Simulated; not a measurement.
The input (input.yaml):

```yaml
crystal:
  lattice:
    - [6.5737, 0.0, 0.0]
    - [0.0, 6.5737, 0.0]
    - [0.0, 0.0, 5.9638]
  atoms:
    - { symbol: Zr, position: [-0.0040995, 0.4976123, 0.2427505] }
    - { symbol: Zr, position: [0.0088022, -0.0072871, -0.0094604] }
    - { symbol: Si, position: [0.0028398, 0.0015714, 0.4939417] }
    - { symbol: Si, position: [0.4906659, 0.0010456, 0.2474347] }
    - { symbol: O, position: [0.5020925, 0.3125074, 0.817209] }
    - { symbol: O, position: [0.6896228, 0.0013931, 0.0707206] }
    - { symbol: O, position: [0.0082391, 0.1785921, 0.317986] }
    - { symbol: O, position: [0.3141244, -0.0033349, 0.0727664] }
    - { symbol: O, position: [0.5008172, 0.18722, 0.438319] }
    - { symbol: "N", position: [0.1866312, -0.0037996, 0.6784479], spin: 1.0 }
    - { symbol: O, position: [0.4999646, 0.8143289, 0.4349732] }
    - { symbol: O, position: [0.3127864, 0.4946186, 0.1815459] }
    - { symbol: Zr, position: [0.4933137, -0.002047, 0.7554731] }
    - { symbol: Zr, position: [0.5022225, 0.4955079, 0.5006799] }
    - { symbol: Si, position: [0.5049718, 0.5020449, -0.002047] }
    - { symbol: Si, position: [-2.84e-05, 0.4953449, 0.7458886] }
    - { symbol: O, position: [0.0035172, 0.8091207, 0.3153468] }
    - { symbol: O, position: [0.1792635, 0.4974789, 0.5714152] }
    - { symbol: O, position: [0.5018281, 0.6800976, 0.8188094] }
    - { symbol: O, position: [0.8175109, 0.5035838, 0.5681327] }
    - { symbol: O, position: [0.0021111, 0.6893892, 0.9296979] }
    - { symbol: O, position: [0.6807308, 0.4950985, 0.18227] }
    - { symbol: O, position: [-0.0004292, 0.3080462, 0.9377212] }
magnetization:
  spin_polarized: true
total_charge: -2
basis:
  ecutwfc: 500.0
kpoints:
  mp_grid: { grid: [2, 2, 2] }
hamiltonian:
  xc: r2scan
  pseudopotentials: { kind: paw, paw: { folder: soft_1 } }
scf:
  occupations: { method: gaussian, width: 0.02 }
  lower_state_search: "off"
relax:
  f_tol: 0.03
  max_steps: 60
  adjacent_minimum: "off"
```

Launched with:

```bash
$ dft run input.yaml --threads 4 --pin off --max-ram 10240MiB --backend cpu --events-out ev --progress --plain --runs-dir out
```

Hardware: 4 threads of AMD EPYC 7R43 64-Core Processor (Zen 3), on a shared host.

Q: Roughly how long does this run take, and how much memory?

A: 4.6 min, with a peak of 1.6 GiB, for 7 ionic steps.
